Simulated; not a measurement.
# C2H4AlBS: Born-Oppenheimer dynamics

What does C2H4AlBS do in its first 60 fs with a Langevin thermostat, with the temperature set to 1500 K?

Computed with an electronic-structure code, Gaussian basis. Level: revPBE/6-31G* with D4 dispersion.

## 1. The geometry

The geometry comes from an earlier relaxation with PBE0-D4 in a triple-zeta def2 set; it is a stationary point, not always the lowest conformer.

SMILES `BS[C]1=[CH][AlH]1`, 9 atoms, charge 0, spin multiplicity 1.

Atoms are counted from 1 here; the program's logs count them from 0.

Bond lengths: B1–S2 1.762 Å, B1–H6 1.192 Å, B1–H7 1.193 Å, S2–C3 1.748 Å, C3–C4 1.367 Å, C3–Al5 1.861 Å, C4–Al5 1.855 Å, C4–H8 1.088 Å, Al5–H9 1.568 Å. Angles: S2–B1–H6 120.5°, S2–B1–H7 116.2°, H6–B1–H7 123.4°, B1–S2–C3 104.8°, S2–C3–C4 127.7°, S2–C3–Al5 164.1°, C4–C3–Al5 68.1°, C3–C4–Al5 68.7°, C3–C4–H8 128.2°, Al5–C4–H8 163.1°, C3–Al5–C4 43.2°, C3–Al5–H9 157.9°, C4–Al5–H9 158.9°.

## 2. Dynamics

Input file in.yaml:

```yaml
crystal:
  periodic: [false, false, false]
  atoms:
    - {symbol: B, position_ang: [0.301098, 1.568356, -1.575609]}
    - {symbol: S, position_ang: [0.704885, -0.138349, -1.409388]}
    - {symbol: C, position_ang: [0.096622, -0.589348, 0.165615]}
    - {symbol: C, position_ang: [0.159711, -1.815663, 0.766950]}
    - {symbol: Al, position_ang: [-0.692942, -0.575859, 1.851290]}
    - {symbol: H, position_ang: [-0.270454, 2.141840, -0.701126]}
    - {symbol: H, position_ang: [0.630533, 2.089579, -2.596381]}
    - {symbol: H, position_ang: [0.597400, -2.733551, 0.380231]}
    - {symbol: H, position_ang: [-1.438352, 0.006593, 3.101319]}
basis:
  gaussian: {orbitals: "6-31G*"}
hamiltonian: {xc: {name: revPBE}, dispersion: d4}
md: {timestep: 2 fs, n_steps: 30, ensemble: nvt_langevin, temperature: 1500, initial_velocities: maxwell_boltzmann, friction: 0.01, seed: 553}
```

The run is started by

```console
$ dft run in.yaml --threads 2 --pin off --events-out ev --progress --plain --max-ram 4352MiB
```

Output:

```text
Functional definition: revPBE
  name "revPBE"
  cite "Zhang & Yang, Phys. Rev. Lett. 80, 890 (1998) doi:10.1103/PhysRevLett.80.890"
  cite "Perdew, Burke & Ernzerhof, Phys. Rev. Lett. 77, 3865 (1996) doi:10.1103/PhysRevLett.77.3865"
  parameter kappa = 1.245
  parameter beta = 0.06672455060314922
  exchange = pbe_x(kappa = kappa, mu = beta*pi^2/3)
  correlation = pbe_c(beta = beta)
1057 factors; their error is unknown
mean field evaluation 1: about -20231.1112 eV, gradient 5.9e1 eV
mean field evaluation 2: about -20171.5959 eV, gradient 1.4e2 eV
mean field evaluation 4: about -20239.2008 eV, gradient 2.3e1 eV
mean field evaluation 8: about -20240.8081 eV, gradient 1.5e-1 eV
mean field evaluation 16: about -20240.7413 eV, gradient 2.2e-4 eV
mean field -20240.74129748 eV, -743.8335230152 hartree, gradient 1.8e-5 eV, S^2 0.000000; 0 other end points of the search recorded, 0 dependent functions left out
the calculation of the forces begins
reference -20240.74135351 eV, -743.8335250741 hartree; 25, 25 occupied and 66, 66 virtual orbitals, 1057 factors
md step     0: t =     0.00 fs  T =  1333.3 K  F+E_penalty+E_count = -20241.38051356 eV  E_kin = 1.551120 eV  (28 SCF iters)
these checks for a lower state are left out or cut short: starts, cluster_reference, orbital_swaps, neighbouring_geometries, increment
1057 factors; their error is unknown
mean field -20240.42206530 eV, -743.8217914489 hartree, gradient 2.2e-5 eV, S^2 0.000000; 0 other end points of the search recorded, 0 dependent functions left out
the calculation of the forces begins
reference -20240.42212111 eV, -743.8217934999 hartree; 25, 25 occupied and 66, 66 virtual orbitals, 1057 factors
md step     1: t =     2.00 fs  T =  1091.3 K  F+E_penalty+E_count = -20241.06429996 eV  E_kin = 1.269552 eV  (29 SCF iters, 11 dispersion substeps)
these checks for a lower state are left out or cut short: starts, cluster_reference, orbital_swaps, neighbouring_geometries, increment
1057 factors; their error is unknown
mean field evaluation 32: about -20240.1866 eV, gradient 8.4e-6 eV
mean field -20240.18658659 eV, -743.8131377660 hartree, gradient 8.5e-6 eV, S^2 0.000000; 0 other end points of the search recorded, 0 dependent functions left out
the calculation of the forces begins
reference -20240.18664221 eV, -743.8131398098 hartree; 25, 25 occupied and 66, 66 virtual orbitals, 1057 factors
md step     2: t =     4.00 fs  T =   861.6 K  F+E_penalty+E_count = -20240.82916787 eV  E_kin = 1.002276 eV  (32 SCF iters, 11 dispersion substeps)
[... from here on, the SCF cycles and remarks between the steps are left out ...]
md step     3: t =     6.00 fs  T =   525.4 K  F+E_penalty+E_count = -20240.48716454 eV  E_kin = 0.611243 eV  (32 SCF iters, 11 dispersion substeps)
md step     4: t =     8.00 fs  T =   380.6 K  F+E_penalty+E_count = -20240.27033631 eV  E_kin = 0.442822 eV  (31 SCF iters, 11 dispersion substeps)
md step     5: t =    10.00 fs  T =   475.4 K  F+E_penalty+E_count = -20240.32810909 eV  E_kin = 0.553030 eV  (31 SCF iters, 11 dispersion substeps)
md step     6: t =    12.00 fs  T =   687.0 K  F+E_penalty+E_count = -20240.52873595 eV  E_kin = 0.799207 eV  (31 SCF iters, 11 dispersion substeps)
md step     7: t =    14.00 fs  T =   819.1 K  F+E_penalty+E_count = -20240.78545051 eV  E_kin = 0.952886 eV  (31 SCF iters, 11 dispersion substeps)
md step     8: t =    16.00 fs  T =   968.3 K  F+E_penalty+E_count = -20240.87119322 eV  E_kin = 1.126438 eV  (31 SCF iters, 11 dispersion substeps)
md step     9: t =    18.00 fs  T =   977.3 K  F+E_penalty+E_count = -20240.81274257 eV  E_kin = 1.136889 eV  (32 SCF iters, 11 dispersion substeps)
md step    10: t =    20.00 fs  T =   812.3 K  F+E_penalty+E_count = -20240.67408735 eV  E_kin = 0.944944 eV  (30 SCF iters, 11 dispersion substeps)
md step    11: t =    22.00 fs  T =   768.1 K  F+E_penalty+E_count = -20240.56740636 eV  E_kin = 0.893509 eV  (31 SCF iters, 11 dispersion substeps)
md step    12: t =    24.00 fs  T =   798.9 K  F+E_penalty+E_count = -20240.49211907 eV  E_kin = 0.929428 eV  (31 SCF iters, 11 dispersion substeps)
md step    13: t =    26.00 fs  T =   592.7 K  F+E_penalty+E_count = -20240.41319601 eV  E_kin = 0.689559 eV  (31 SCF iters, 11 dispersion substeps)
md step    14: t =    28.00 fs  T =   674.2 K  F+E_penalty+E_count = -20240.48109448 eV  E_kin = 0.784301 eV  (30 SCF iters, 11 dispersion substeps)
md step    15: t =    30.00 fs  T =   659.3 K  F+E_penalty+E_count = -20240.57735696 eV  E_kin = 0.766965 eV  (32 SCF iters, 11 dispersion substeps)
md step    16: t =    32.00 fs  T =   636.8 K  F+E_penalty+E_count = -20240.67985364 eV  E_kin = 0.740826 eV  (31 SCF iters, 11 dispersion substeps)
md step    17: t =    34.00 fs  T =   790.4 K  F+E_penalty+E_count = -20240.79070466 eV  E_kin = 0.919511 eV  (32 SCF iters, 11 dispersion substeps)
md step    18: t =    36.00 fs  T =   807.8 K  F+E_penalty+E_count = -20240.85925459 eV  E_kin = 0.939763 eV  (31 SCF iters, 11 dispersion substeps)
md step    19: t =    38.00 fs  T =   969.3 K  F+E_penalty+E_count = -20240.95005702 eV  E_kin = 1.127648 eV  (29 SCF iters, 11 dispersion substeps)
md step    20: t =    40.00 fs  T =   959.2 K  F+E_penalty+E_count = -20240.88888791 eV  E_kin = 1.115858 eV  (31 SCF iters, 11 dispersion substeps)
md step    21: t =    42.00 fs  T =   703.5 K  F+E_penalty+E_count = -20240.76586530 eV  E_kin = 0.818461 eV  (32 SCF iters, 11 dispersion substeps)
md step    22: t =    44.00 fs  T =   540.9 K  F+E_penalty+E_count = -20240.63364481 eV  E_kin = 0.629233 eV  (31 SCF iters, 11 dispersion substeps)
md step    23: t =    46.00 fs  T =   716.5 K  F+E_penalty+E_count = -20240.72770760 eV  E_kin = 0.833504 eV  (31 SCF iters, 11 dispersion substeps)
md step    24: t =    48.00 fs  T =   741.8 K  F+E_penalty+E_count = -20240.70987936 eV  E_kin = 0.862920 eV  (30 SCF iters, 11 dispersion substeps)
md step    25: t =    50.00 fs  T =   814.6 K  F+E_penalty+E_count = -20240.74910851 eV  E_kin = 0.947680 eV  (31 SCF iters, 11 dispersion substeps)
md step    26: t =    52.00 fs  T =   978.8 K  F+E_penalty+E_count = -20240.91452822 eV  E_kin = 1.138719 eV  (32 SCF iters, 11 dispersion substeps)
md step    27: t =    54.00 fs  T =   982.1 K  F+E_penalty+E_count = -20240.89851330 eV  E_kin = 1.142541 eV  (30 SCF iters, 11 dispersion substeps)
md step    28: t =    56.00 fs  T =   888.6 K  F+E_penalty+E_count = -20240.68250008 eV  E_kin = 1.033767 eV  (31 SCF iters, 11 dispersion substeps)
md step    29: t =    58.00 fs  T =   754.5 K  F+E_penalty+E_count = -20240.52131749 eV  E_kin = 0.877698 eV  (30 SCF iters, 11 dispersion substeps)
these checks for a lower state are left out or cut short: starts, cluster_reference, orbital_swaps, neighbouring_geometries, increment
1057 factors; their error is unknown
mean field -20239.83410224 eV, -743.8001842051 hartree, gradient 2.3e-5 eV, S^2 0.000000; 0 other end points of the search recorded, 0 dependent functions left out
the calculation of the forces begins
reference -20239.83415875 eV, -743.8001862818 hartree; 25, 25 occupied and 66, 66 virtual orbitals, 1057 factors
1057 factors; their error is unknown
mean field evaluation 256: about -20237.4393 eV, gradient 2.5e1 eV
mean field -20239.83410224 eV, -743.8001842051 hartree, gradient 2.5e-5 eV, S^2 0.000000; 1 other end points of the search recorded, 0 dependent functions left out
the calculation of the forces begins
reference -20239.83415875 eV, -743.8001862818 hartree; 25, 25 occupied and 66, 66 virtual orbitals, 1057 factors
md step    30: t =    60.00 fs  T =   674.4 K  F+E_penalty+E_count = -20240.47560600 eV  E_kin = 0.784555 eV  (30 SCF iters, 11 dispersion substeps)
Total energy: -20240.47566251 eV, -743.8237611102 hartree
Atom 0 at     0.154197     1.545763    -1.426757 Å, force    -0.007529     0.672130    -3.728996 eV/Å
Atom 1 at     0.417644    -0.237204    -1.552393 Å, force     0.316973     1.181242    -0.932013 eV/Å
Atom 2 at    -0.015087    -0.611910     0.066682 Å, force    -1.057276     0.779253     2.307222 eV/Å
Atom 3 at     0.553216    -1.499828     0.915338 Å, force     1.633045    -2.621840    -0.009863 eV/Å
Atom 4 at    -0.720576    -0.605746     1.953163 Å, force     0.561390    -0.150011    -2.134070 eV/Å
Atom 5 at    -0.533149     2.117236    -0.699907 Å, force    -0.431005     0.182343     1.576928 eV/Å
Atom 6 at     0.349322     2.303279    -2.502715 Å, force     0.336105    -1.391158     1.464438 eV/Å
Atom 7 at     1.305321    -2.328884     0.638068 Å, force    -0.652290     1.031121     0.598384 eV/Å
Atom 8 at    -2.039041    -0.297290     2.642235 Å, force    -0.699414     0.316919     0.857969 eV/Å
Dipole moment:    -0.033502    -0.071759     0.590733 e Å
```

It took 57 s on 2 threads of Arm Neoverse V1, shared host.

## 3. Frames and traces

One row in 2; energies are counted from the first frame:

| time (fs) | T (K) | potential (meV) | C3–Al5 (Å) |
| --- | --- | --- | --- |
| 0.0 | 1333 | 0.0 | 1.861 |
| 4.0 | 862 | 551.3 | 1.777 |
| 8.0 | 381 | 1110.2 | 1.726 |
| 12.0 | 687 | 851.8 | 1.737 |
| 16.0 | 968 | 509.3 | 1.808 |
| 20.0 | 812 | 706.4 | 1.913 |
| 24.0 | 799 | 888.4 | 1.981 |
| 28.0 | 674 | 899.4 | 1.979 |
| 32.0 | 637 | 700.7 | 1.922 |
| 36.0 | 808 | 521.3 | 1.844 |
| 40.0 | 959 | 491.6 | 1.807 |
| 44.0 | 541 | 746.9 | 1.808 |
| 48.0 | 742 | 670.6 | 1.848 |
| 52.0 | 979 | 466.0 | 1.906 |
| 56.0 | 889 | 698.0 | 1.969 |
| 60.0 | 674 | 904.9 | 2.014 |

Positions (Å) and forces (eV/Å) at 60.0 fs:

```xyz
9

B     0.154    1.546   -1.427   -0.008    0.672   -3.729
S     0.418   -0.237   -1.552    0.317    1.181   -0.932
C    -0.015   -0.612    0.067   -1.057    0.779    2.307
C     0.553   -1.500    0.915    1.633   -2.622   -0.010
Al   -0.721   -0.606    1.953    0.561   -0.150   -2.134
H    -0.533    2.117   -0.700   -0.431    0.182    1.577
H     0.349    2.303   -2.503    0.336   -1.391    1.464
H     1.305   -2.329    0.638   -0.652    1.031    0.598
H    -2.039   -0.297    2.642   -0.699    0.317    0.858
```

## 4. Outcome

| quantity | value |
| --- | --- |
| length | 30 steps of 2.0 fs |
| temperature, first and last frame | 1333, 674 K |
| temperature, second half | mean 789 K, from 541 to 982 K |
| swing of the potential | 1110 meV |
| range of C3–Al5 | 1.722 to 2.014 Å |

What this shows: The temperature starts at 1333 K and ranges from 381 to 1333 K; in so small a system it swings widely. The first value differs from the one set because the log counts other degrees of freedom than the draw of velocities did. C3–Al5 swings most, by 0.29 Å; no bond breaks. A run of 60 fs gives no averages.
